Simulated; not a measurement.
# CH₆FNOSi: inputs that go wrong

3 inputs were typed for CH₆FNOSi. Each is run as it stands; the log then has to tell whether the result can be used.

Computed with an electronic-structure code, Gaussian basis. Level: the settings change from run to run.

**1. The relaxed structure**

An earlier PBE0-D4 in a triple-zeta def2 set relaxation fixed the geometry.

SMILES `C[Si](N)(O)F`, 11 atoms, charge 0, spin multiplicity 1.

Atoms are counted from 1 here; the program's logs count them from 0.

Bond lengths: C1–Si2 1.848 Å, C1–H6 1.093 Å, C1–H7 1.092 Å, C1–H8 1.092 Å, Si2–N3 1.691 Å, Si2–O4 1.638 Å, Si2–F5 1.610 Å, N3–H9 1.005 Å, N3–H10 1.006 Å, O4–H11 0.958 Å. Angles: Si2–C1–H6 111.1°, Si2–C1–H7 110.7°, Si2–C1–H8 110.8°, H6–C1–H7 107.5°, H6–C1–H8 108.3°, H7–C1–H8 108.4°, C1–Si2–N3 110.6°, C1–Si2–O4 115.0°, C1–Si2–F5 106.1°, N3–Si2–O4 105.9°, N3–Si2–F5 113.9°, O4–Si2–F5 105.4°, Si2–N3–H9 122.5°, Si2–N3–H10 121.6°, H9–N3–H10 112.5°, Si2–O4–H11 116.5°.

As a file:

```
C    -1.0633    0.8878   -0.5109
Si    0.2299   -0.0848    0.3812
N     1.2999   -0.8006   -0.7154
O    -0.3416   -1.3052    1.3118
F     0.9324    0.9412    1.4037
H    -0.6100    1.6460   -1.1550
H    -1.7151    1.4050    0.1968
H    -1.6788    0.2345   -1.1321
H     1.6097   -0.3343   -1.5499
H     1.9146   -1.5481   -0.4410
H    -0.5124   -1.0985    2.2313
```

**2. Input 1**

Contents of in.yaml:

```yaml
crystal:
  periodic: [false, false, false]
  atoms:
    - {symbol: C, position_ang: [-1.063297, 0.887805, -0.510859]}
    - {symbol: Si, position_ang: [0.229876, -0.084829, 0.381155]}
    - {symbol: N, position_ang: [1.299875, -0.800591, -0.715362]}
    - {symbol: O, position_ang: [-0.341570, -1.305177, 1.311819]}
    - {symbol: F, position_ang: [0.932422, 0.941172, 1.403739]}
    - {symbol: H, position_ang: [-0.609971, 1.645989, -1.154996]}
    - {symbol: H, position_ang: [-1.715103, 1.405039, 0.196819]}
    - {symbol: H, position_ang: [-1.678753, 0.234494, -1.132132]}
    - {symbol: H, position_ang: [1.609732, -0.334311, -1.549918]}
    - {symbol: H, position_ang: [1.914582, -1.548111, -0.441014]}
    - {symbol: H, position_ang: [-0.512393, -1.098480, 2.231250]}
basis:
  gaussian: {orbitals: ANO-RCC-VTZP}
magnetization: {spin_polarized: true, initial_magnetization: 2}
hamiltonian: {xc: {name: CCSD(T)}}
accuracy: high
```

Started as:

```bash
> dft run in.yaml --threads 4 --pin off --events-out ev --progress --plain --max-ram 10444MiB
```

Log:

```text
Error: YAML parse error: error: line 18 column 19: hamiltonian.xc: no functional is named "CCSD(T)"; the names, which are not case-sensitive, are SVWN5, SPW92, PBE, PBE0, PBEsol, revPBE, revPBE0, RPBE, rPW86-PBE, HSE06, wPBEh, LC-wPBE, HISS, HF, BLYP, B3LYP, B3LYP5, BHLYP, CAM-B3LYP, r2SCAN, r2SCANh, r2SCAN0, r2SCAN50, B97, wB97, wB97X, wB97X-V, B97M-V, wB97M-V, B2PLYP, B2GP-PLYP, PBE0-DH, PBE-QIDH
  --> <input>:18:19
   |
16 |   gaussian: {orbitals: ANO-RCC-VTZP}
17 | magnetization: {spin_polarized: true, initial_magnetization: 2}
18 | hamiltonian: {xc: {name: CCSD(T)}}
   |                   ^ hamiltonian.xc: no functional is named "CCSD(T)"; the names, which are not case-sensitive, are SVWN5, SPW92, PBE, PBE0, PBEsol, revPBE, revPBE0, RPBE, rPW86-PBE, HSE06, wPBEh, LC-wPBE, HISS, HF, BLYP, B3LYP, B3LYP5, BHLYP, CAM-B3LYP, r2SCAN, r2SCANh, r2SCAN0, r2SCAN50, B97, wB97, wB97X, wB97X-V, B97M-V, wB97M-V, B2PLYP, B2GP-PLYP, PBE0-DH, PBE-QIDH
19 | accuracy: high
   |
```

It took 0.05 s on 4 threads of Intel Xeon 6975P-C, shared host.

Diagnosis: Refused before any calculation. The method's name isn't one that the program takes here. It also asks for charge 0 and multiplicity 3, another species or state than the molecule above. Cure: set xc to hf, put the coupled-cluster method under correlation, and drop any dispersion key, and set charge and spin to those of the species named.

**3. Input 2**

Contents of in.yaml:

```yaml
crystal:
  periodic: [false, false, false]
  atoms:
    - {symbol: C, position_ang: [-2.339253, 1.953170, -1.123890]}
    - {symbol: Si, position_ang: [0.505728, -0.186624, 0.838542]}
    - {symbol: N, position_ang: [2.859725, -1.761301, -1.573796]}
    - {symbol: O, position_ang: [-0.751454, -2.871389, 2.886002]}
    - {symbol: F, position_ang: [2.051328, 2.070579, 3.088227]}
    - {symbol: H, position_ang: [-1.341936, 3.621176, -2.540991]}
    - {symbol: H, position_ang: [-3.773227, 3.091086, 0.433002]}
    - {symbol: H, position_ang: [-3.693257, 0.515886, -2.490691]}
    - {symbol: H, position_ang: [3.541411, -0.735484, -3.409820]}
    - {symbol: H, position_ang: [4.212080, -3.405844, -0.970232]}
    - {symbol: H, position_ang: [-1.127264, -2.416656, 4.908749]}
basis:
  gaussian: {orbitals: def2-TZVPD}
magnetization: {spin_polarized: true, initial_magnetization: 2}
hamiltonian: {xc: {name: B97}}
accuracy: high
output: {forces: true}
```

Launched as before.

Log:

```text
Functional definition: B97
  name "B97"
  cite "Becke, J. Chem. Phys. 107, 8554 (1997) doi:10.1063/1.475007"
  parameter cx = 0.1943
  parameter cx0 = 0.8094
  parameter cx1 = 0.5073
  parameter cx2 = 0.7481
  parameter css0 = 0.1737
  parameter css1 = 2.3487
  parameter css2 = -2.4868
  parameter cos0 = 0.9454
  parameter cos1 = 0.7471
  parameter cos2 = -4.5961
  exchange = spin_sum(e_x_unif_s*poly(b97_u_x, cx0, cx1, cx2)) + cx*exact_x
  correlation = spin_sum(e_c_pw_same_spin*poly(b97_u_same, css0, css1, css2))
      + integral(e_c_pw_opposite_spin*poly(b97_u_opposite, cos0, cos1, cos2))
4108 factors; integrals over basis functions are off by at most 3.8e-8 eV
mean field evaluation 1: about -15170.8302 eV, gradient 9.4e1 eV
mean field evaluation 2: about -14103.9472 eV, gradient 2.0e2 eV
mean field evaluation 4: about -14912.6709 eV, gradient 1.3e2 eV
mean field evaluation 8: about -15224.4637 eV, gradient 7.1e0 eV
mean field evaluation 16: about -15229.5760 eV, gradient 6.0e-1 eV
mean field evaluation 32: about -15229.6449 eV, gradient 1.0e-4 eV
mean field evaluation 64: about -15217.8861 eV, gradient 2.7e1 eV
Error: SIGTERM received: run cancelled behind 78 evaluations of the mean field
```

It took 92 s on 4 threads of Intel Xeon 6975P-C, shared host.

Diagnosis: The run hit its time limit. The geometry is stretched to more than twice its size. The shortest distance is 2.11 Å (O4–H11), against 0.96 Å in the relaxed molecule. It also asks for charge 0 and multiplicity 3, another species or state than the molecule above. Fix: use the relaxed coordinates, and set charge and spin to those of the species named.

**4. Input 3**

Contents of in.yaml:

```yaml
crystal:
  periodic: [false, false, false]
  atoms:
    - {symbol: C, position_ang: [-2.339253, 1.953170, -1.123890]}
    - {symbol: Si, position_ang: [0.505728, -0.186624, 0.838542]}
    - {symbol: N, position_ang: [2.859725, -1.761301, -1.573796]}
    - {symbol: O, position_ang: [-0.751454, -2.871389, 2.886002]}
    - {symbol: F, position_ang: [2.051328, 2.070579, 3.088227]}
    - {symbol: H, position_ang: [-1.341936, 3.621176, -2.540991]}
    - {symbol: H, position_ang: [-3.773227, 3.091086, 0.433002]}
    - {symbol: H, position_ang: [-3.693257, 0.515886, -2.490691]}
    - {symbol: H, position_ang: [3.541411, -0.735484, -3.409820]}
    - {symbol: H, position_ang: [4.212080, -3.405844, -0.970232]}
    - {symbol: H, position_ang: [-1.127264, -2.416656, 4.908749]}
basis:
  gaussian: {orbitals: ANO-RCC-VTZP, point_charges: [{charge: -1.00, position_ang: [6.308, -0.236, 0.626]}]}
hamiltonian: {xc: {name: r2SCANh}}
```

Launched as before.

Log, cut to the lines that bear on the results:

```text
Functional definition: r2SCANh
  name "r2SCANh"
  cite "Bursch, Neugebauer, Ehlert & Grimme, J. Chem. Phys. 156, 134105 (2022) doi:10.1063/5.0086040"
  cite "Furness, Kaplan, Ning, Perdew & Sun, J. Phys. Chem. Lett. 11, 8208 (2020) doi:10.1021/acs.jpclett.0c02405"
  cite "Furness, Kaplan, Ning, Perdew & Sun, J. Phys. Chem. Lett. 11, 9248 (2020) doi:10.1021/acs.jpclett.0c03077"
  parent r2scan
[...]
1572 factors; their error is unknown
[...]
mean field -15242.52081026 eV, -560.1523080255 hartree, gradient 3.3e-6 eV, S^2 0.000000; 10 other end points of the search recorded, 0 dependent functions left out
reference -15242.52085924 eV, -560.1523098252 hartree; 25, 25 occupied and 213, 213 virtual orbitals, 1572 factors
Total energy: -15242.52085924 eV, -560.1523098252 hartree
Relativity: scalar
```

Run time: 49 s. Hardware: 4 threads of Intel Xeon 6975P-C, shared host; peak memory 1.2 GiB.

Diagnosis: It ended without an error, which proves nothing about the input. The geometry is stretched to more than twice its size. The shortest distance is 2.11 Å (O4–H11), against 0.96 Å in the relaxed molecule. Its energy is no property of the relaxed molecule. Cure: use the relaxed coordinates, and remove the point charge.

**5. Summary**

```tsv
input	level	ended	cause	time
1	CCSD(T)/ANO-RCC-VTZP	refused	the method's name isn't one that the program takes here	0.05 s
2	B97/def2-TZVPD	timeout	the geometry is stretched to more than twice its size	92 s
3	r2SCANh/ANO-RCC-VTZP	converged	the geometry is stretched to more than twice its size	49 s
```

**Reading.** 1 refused, 1 timeout, 1 converged. A refusal costs next to no computing time. The dangerous case is the input that converges on a wrong geometry, charge, spin, basis or grid: often only a look at the input shows it.
